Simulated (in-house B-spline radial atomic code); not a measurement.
**Fr⁵⁹⁺: excited configurations**

How much energy does it take to promote electrons of Fr⁵⁹⁺ to other shells? Each configuration is solved by itself and compared with the reference.

Method: Dirac-Hartree-Fock, average of configuration, Fermi nucleus, basis-set limit. Code: in-house B-spline radial atomic code version 1.

## (1) Starting point

- element: francium (Z = 87)
- charge: +59
- electrons: 28
- configuration: [Ar] 3d10
- Hamiltonian: Dirac-Coulomb
- nucleus: Fermi, rms radius 5.695 fm

Outer shells as boxes (Hund's rule):

[Ar] 3d10
```
[Ar] core
3d [↑↓][↑↓][↑↓][↑↓][↑↓]
```

The run's settings:

```ini
Z = 87
electrons = 28.0
configuration = [Ar] 3d10
hamiltonian = dirac
method = hf
spin_polarised = False
nucleus = fermi
rms_radius = 5.6951
mass_number = 223
atomic_mass = 223.019734241
speed_of_light = 137.035999084
```

From the earlier run of the reference: total energy -21383.851906 hartree. Levels, eight at most:

| orbital | occupation | energy (eV) | <r> (bohr) |
| --- | --- | --- | --- |
| 2s1/2 | 2 | -22306.8 | 0.06130 |
| 2p1/2 | 2 | -21592.3 | 0.05003 |
| 2p3/2 | 4 | -18661.7 | 0.05948 |
| 3s1/2 | 2 | -8023.38 | 0.1564 |
| 3p1/2 | 2 | -7710.51 | 0.1472 |
| 3p3/2 | 4 | -7004.73 | 0.1627 |
| 3d3/2 | 4 | -6523.07 | 0.1405 |
| 3d5/2 | 6 | -6374.86 | 0.1453 |

## (2) Configuration [Ne] 3s2 3p5 3d10 4s1

Changes to the settings of step 1:

```diff
@@ -2,3 +2,3 @@
 electrons = 28.0
-configuration = [Ar] 3d10
+configuration = [Ne] 3s2 3p5 3d10 4s1
 hamiltonian = dirac
```

The program writes no log. Results of the run, from its result record (rounded, main fields):

```text
status: converged
scf [iteration, energy, orbital gradient]:
  - [1, -21164.0668672, 10.5]
  - [2, -21263.7342176, 1.19]
  - [3, -21264.8638108, 0.529]
  - [4, -21265.0850349, 0.235]
  - [5, -21265.1378423, 0.0275]
  - [6, -21265.1385943, 0.00013]
  - [7, -21265.1385943, 1.7e-06]
  - [8, -21265.1385943, 3.11e-08]
energy [hartree]: {"total": -21265.1385943, "kinetic": 25737.0504112, "nuclear": -50053.6229664, "coulomb": 3331.5342371, "exact_exchange": -280.100276259}
breit [hartree]: {"gaunt": 31.36177, "retardation": -3.163358, "frequency_dependence": -0.7122079}
qed [hartree]: {"self_energy": 26.51913, "uehling": -6.114413, "wichmann_kroll": 0.3042215}
recoil [hartree]: 0.0329766
total_with_corrections [hartree]: -21216.9104725
orbitals [hartree, bohr; first row names the columns]:
  - ["name", "occ", "eps", "<r>"]
  - ["1s1/2", 2.0, -3878.9286, 0.014798]
  - ["2s1/2", 2.0, -822.74911, 0.06126]
  - ["2p1/2", 2.0, -796.52791, 0.050044]
  - ["2p3/2", 4.0, -688.70768, 0.059494]
  - ["3s1/2", 2.0, -296.37673, 0.15603]
  - ["3p1/2", 1.6667, -285.25617, 0.14675]
  - ["3p3/2", 3.3333, -259.19098, 0.16218]
  - ["3d3/2", 4.0, -241.59359, 0.13998]
  - ["3d5/2", 6.0, -236.11532, 0.14466]
  - ["4s1/2", 1.0, -147.24594, 0.30682]
sum_r [bohr^k]: {"-1": 575.423, "1": 3.322111, "2": 0.5754537}
energy_minus_base [hartree]: 118.713312
energy_minus_base_with_corrections [hartree]: 118.465918
```

Wall time 0.3 s (1 thread, shared host).

energy_minus_base is the energy less that of the reference run.

## (3) [Ar] 3d9 7s1

Changes to the settings of step 2:

```diff
@@ -2,3 +2,3 @@
 electrons = 28.0
-configuration = [Ne] 3s2 3p5 3d10 4s1
+configuration = [Ar] 3d9 7s1
 hamiltonian = dirac
```

Result record:

```text
status: converged
scf [iteration, energy, orbital gradient]:
  - [1, -21091.3509394, 9.17]
  - [2, -21188.9505732, 0.961]
  - [3, -21189.9204702, 0.427]
  - [4, -21190.1136146, 0.19]
  - [5, -21190.1608159, 0.0213]
  - [6, -21190.1614002, 8.65e-05]
  - [7, -21190.1614002, 1.44e-06]
  - [8, -21190.1614002, 2.57e-08]
energy [hartree]: {"total": -21190.1614003, "kinetic": 25667.7182936, "nuclear": -49835.722564, "coulomb": 3257.77877765, "exact_exchange": -279.9359075}
breit [hartree]: {"gaunt": 31.4799, "retardation": -3.181696, "frequency_dependence": -0.7339015}
qed [hartree]: {"self_energy": 26.45721, "uehling": -6.092674, "wichmann_kroll": 0.3032691}
recoil [hartree]: 0.03286101
total_with_corrections [hartree]: -21141.8964336
orbitals [hartree, bohr; first row names the columns]:
  - ["name", "occ", "eps", "<r>"]
  - ["1s1/2", 2.0, -3881.3209, 0.014799]
  - ["2s1/2", 2.0, -825.69706, 0.061264]
  - ["2p1/2", 2.0, -799.50956, 0.050005]
  - ["2p3/2", 4.0, -691.72259, 0.059431]
  - ["3s1/2", 2.0, -299.12078, 0.15583]
  - ["3p1/2", 2.0, -287.71139, 0.14659]
  - ["3p3/2", 4.0, -261.5263, 0.16198]
  - ["3d3/2", 3.6, -244.42133, 0.13966]
  - ["3d5/2", 5.4, -238.90243, 0.14433]
  - ["7s1/2", 1.0, -42.613639, 1.0561]
sum_r [bohr^k]: {"-1": 572.918, "1": 4.080886, "2": 1.71756}
energy_minus_base [hartree]: 193.690506
energy_minus_base_with_corrections [hartree]: 193.479957
```

Wall time 0.3 s (1 thread, shared host).

## (4) Configuration [Ne] 3s2 3p5 3d10 6f1

Changes to the settings of step 3:

```diff
@@ -2,3 +2,3 @@
 electrons = 28.0
-configuration = [Ar] 3d9 7s1
+configuration = [Ne] 3s2 3p5 3d10 6f1
 hamiltonian = dirac
```

Result record:

```text
status: converged
scf [iteration, energy, orbital gradient]:
  - [1, -21066.9465461, 10.5]
  - [2, -21168.0289005, 1.12]
  - [3, -21169.1032411, 0.497]
  - [4, -21169.315482, 0.221]
  - [5, -21169.3667572, 0.0271]
  - [6, -21169.3674389, 0.000146]
  - [7, -21169.3674389, 1.81e-06]
  - [8, -21169.3674389, 3.44e-08]
energy [hartree]: {"total": -21169.3674389, "kinetic": 25609.6275721, "nuclear": -49776.1552514, "coulomb": 3276.11931807, "exact_exchange": -278.959077588}
breit [hartree]: {"gaunt": 31.21392, "retardation": -3.145677, "frequency_dependence": -0.7144944}
qed [hartree]: {"self_energy": 26.38113, "uehling": -6.083089, "wichmann_kroll": 0.3027376}
recoil [hartree]: 0.03277941
total_with_corrections [hartree]: -21121.3801385
orbitals [hartree, bohr; first row names the columns]:
  - ["name", "occ", "eps", "<r>"]
  - ["1s1/2", 2.0, -3881.53, 0.014797]
  - ["2s1/2", 2.0, -824.90342, 0.061255]
  - ["2p1/2", 2.0, -798.81557, 0.050031]
  - ["2p3/2", 4.0, -690.93094, 0.059478]
  - ["3s1/2", 2.0, -298.10195, 0.15595]
  - ["3p1/2", 1.6667, -287.10361, 0.14663]
  - ["3p3/2", 3.3333, -260.98744, 0.16201]
  - ["3d3/2", 4.0, -243.48198, 0.13981]
  - ["3d5/2", 6.0, -237.98721, 0.14448]
  - ["6f5/2", 0.42857, -51.574998, 0.7704]
  - ["6f7/2", 0.57143, -51.384795, 0.77392]
sum_r [bohr^k]: {"-1": 572.2332, "1": 3.784947, "2": 1.146036}
energy_minus_base [hartree]: 214.484467
energy_minus_base_with_corrections [hartree]: 213.996252
```

Run time: 0.4 s. Hardware: 1 thread, shared host.

## (5) Run with [Ar] 3d9 6p1

Changes to the settings of step 4:

```diff
@@ -2,3 +2,3 @@
 electrons = 28.0
-configuration = [Ne] 3s2 3p5 3d10 6f1
+configuration = [Ar] 3d9 6p1
 hamiltonian = dirac
```

Result record:

```text
status: converged
scf [iteration, energy, orbital gradient]:
  - [1, -21105.5032025, 9.17]
  - [2, -21202.889097, 1.0]
  - [3, -21203.9009222, 0.446]
  - [4, -21204.1013278, 0.199]
  - [5, -21204.1499149, 0.0213]
  - [6, -21204.1505471, 8.79e-05]
  - [7, -21204.1505471, 1.52e-06]
  - [8, -21204.1505471, 3.05e-08]
energy [hartree]: {"total": -21204.1505471, "kinetic": 25680.4166422, "nuclear": -49873.7597215, "coulomb": 3269.2114356, "exact_exchange": -280.0189034}
breit [hartree]: {"gaunt": 31.50634, "retardation": -3.187064, "frequency_dependence": -0.7361093}
qed [hartree]: {"self_energy": 26.44026, "uehling": -6.08804, "wichmann_kroll": 0.303057}
recoil [hartree]: 0.03285021
total_with_corrections [hartree]: -21155.879253
orbitals [hartree, bohr; first row names the columns]:
  - ["name", "occ", "eps", "<r>"]
  - ["1s1/2", 2.0, -3880.8237, 0.014799]
  - ["2s1/2", 2.0, -825.24103, 0.061267]
  - ["2p1/2", 2.0, -799.05523, 0.050006]
  - ["2p3/2", 4.0, -691.27615, 0.059433]
  - ["3s1/2", 2.0, -298.71863, 0.15585]
  - ["3p1/2", 2.0, -287.31638, 0.1466]
  - ["3p3/2", 4.0, -261.13773, 0.16199]
  - ["3d3/2", 3.6, -244.01999, 0.13968]
  - ["3d5/2", 5.4, -238.50326, 0.14436]
  - ["6p1/2", 0.33333, -58.197726, 0.7574]
  - ["6p3/2", 0.66667, -55.805766, 0.79061]
sum_r [bohr^k]: {"-1": 573.3551, "1": 3.804673, "2": 1.154572}
energy_minus_base [hartree]: 179.701359
energy_minus_base_with_corrections [hartree]: 179.497138
```

Run time: 0.33 s. Hardware: 1 thread, shared host.

## (6) [Ar] 3d9 5f1

Changes to the settings of step 5:

```diff
@@ -2,3 +2,3 @@
 electrons = 28.0
-configuration = [Ar] 3d9 6p1
+configuration = [Ar] 3d9 5f1
 hamiltonian = dirac
```

Result record:

```text
status: converged
scf [iteration, energy, orbital gradient]:
  - [1, -21123.307717, 9.16]
  - [2, -21220.7731393, 0.964]
  - [3, -21221.7490638, 0.428]
  - [4, -21221.9432701, 0.19]
  - [5, -21221.9906757, 0.0209]
  - [6, -21221.9912671, 8.95e-05]
  - [7, -21221.9912671, 1.34e-06]
  - [8, -21221.9912671, 2.85e-08]
energy [hartree]: {"total": -21221.9912671, "kinetic": 25694.7352055, "nuclear": -49926.455915, "coulomb": 3290.00517899, "exact_exchange": -280.275736548}
breit [hartree]: {"gaunt": 31.4735, "retardation": -3.183209, "frequency_dependence": -0.7340556}
qed [hartree]: {"self_energy": 26.43459, "uehling": -6.087606, "wichmann_kroll": 0.3030289}
recoil [hartree]: 0.03288226
total_with_corrections [hartree]: -21173.7521306
orbitals [hartree, bohr; first row names the columns]:
  - ["name", "occ", "eps", "<r>"]
  - ["1s1/2", 2.0, -3880.1815, 0.014799]
  - ["2s1/2", 2.0, -824.47966, 0.061264]
  - ["2p1/2", 2.0, -798.31279, 0.050003]
  - ["2p3/2", 4.0, -690.51523, 0.05943]
  - ["3s1/2", 2.0, -297.94094, 0.15588]
  - ["3p1/2", 2.0, -286.53346, 0.14664]
  - ["3p3/2", 4.0, -260.36727, 0.16204]
  - ["3d3/2", 3.6, -243.24142, 0.13972]
  - ["3d5/2", 5.4, -237.72615, 0.1444]
  - ["5f5/2", 0.42857, -74.629586, 0.50034]
  - ["5f7/2", 0.57143, -74.306228, 0.50338]
sum_r [bohr^k]: {"-1": 573.9608, "1": 3.527837, "2": 0.7601163}
energy_minus_base [hartree]: 161.860639
energy_minus_base_with_corrections [hartree]: 161.62426
```

Run time: 0.42 s. Hardware: 1 thread, shared host.

Radial density 4πr²n(r) and radial functions P(r) = rR(r):

| r (bohr) | 4πr²n | 3d5/2 | 5f7/2 |
| --- | --- | --- | --- |
| 0.00127 | 23.41 | 0.0001 | 0.0000 |
| 0.00186 | 38.18 | 0.0003 | 0.0000 |
| 0.00273 | 59.44 | 0.0009 | 0.0000 |
| 0.00399 | 85.90 | 0.0025 | 0.0000 |
| 0.00584 | 112.6 | 0.0073 | 0.0000 |
| 0.00855 | 128.8 | 0.0207 | 0.0002 |
| 0.0125 | 125.8 | 0.0566 | 0.0008 |
| 0.0183 | 113.6 | 0.1475 | 0.0034 |
| 0.0268 | 123.5 | 0.3586 | 0.0128 |
| 0.0392 | 155.1 | 0.7857 | 0.0448 |
| 0.0573 | 147.4 | 1.4915 | 0.1408 |
| 0.0839 | 115.0 | 2.3223 | 0.3811 |
| 0.123 | 131.0 | 2.7245 | 0.8182 |
| 0.180 | 92.59 | 2.1440 | 1.1926 |
| 0.263 | 18.49 | 0.9597 | 0.6989 |
| 0.384 | 1.477 | 0.1892 | -0.9195 |
| 0.562 | 2.670 | 0.0109 | -1.6346 |
| 0.823 | 0.3723 | 0.0001 | -0.6149 |
| 1.20 | 0.002156 | 0.0000 | -0.0471 |
| 1.76 | 1.336e-07 | 0.0000 | -0.0004 |

Clear maxima of the radial density (full grid of the record): 0.010, 0.047, 0.12, 0.56 bohr.

## (7) All configurations in order

| net move | configuration | energy above the reference (eV) | with Breit, QED, recoil (eV) | largest <r> (bohr) |
| --- | --- | --- | --- | --- |
| 3p → 4s | [Ne] 3s2 3p5 3d10 4s1 | 3230.35 | 3223.62 | 0.307 |
| 3d → 5f | [Ar] 3d9 5f1 | 4404.45 | 4398.02 | 0.503 |
| 3d → 6p | [Ar] 3d9 6p1 | 4889.92 | 4884.37 | 0.791 |
| 3d → 7s | [Ar] 3d9 7s1 | 5270.59 | 5264.86 | 1.06 |
| 3p → 6f | [Ne] 3s2 3p5 3d10 6f1 | 5836.42 | 5823.13 | 0.774 |

Quantum defects of the promoted electron, δ = n − ζ/√(−2ε) with ζ = 60 and ε its orbital energy in hartree:

| promotion | δ |
| --- | --- |
| 3p → 4s | 0.504 |
| 3d → 5f | 0.083 |
| 3d → 6p | 0.361 |
| 3d → 7s | 0.501 |
| 3p → 6f | 0.086 |

What this shows: The lowest of them is 3p → 4s at 3230.35 eV and the highest 3p → 6f at 5836.42 eV. Of those tabulated, the defect is largest for 4s (0.50) and least for 5f (0.08); at this charge much of the defect is relativistic. These are averages over configurations, without correlation, not spectroscopic levels.
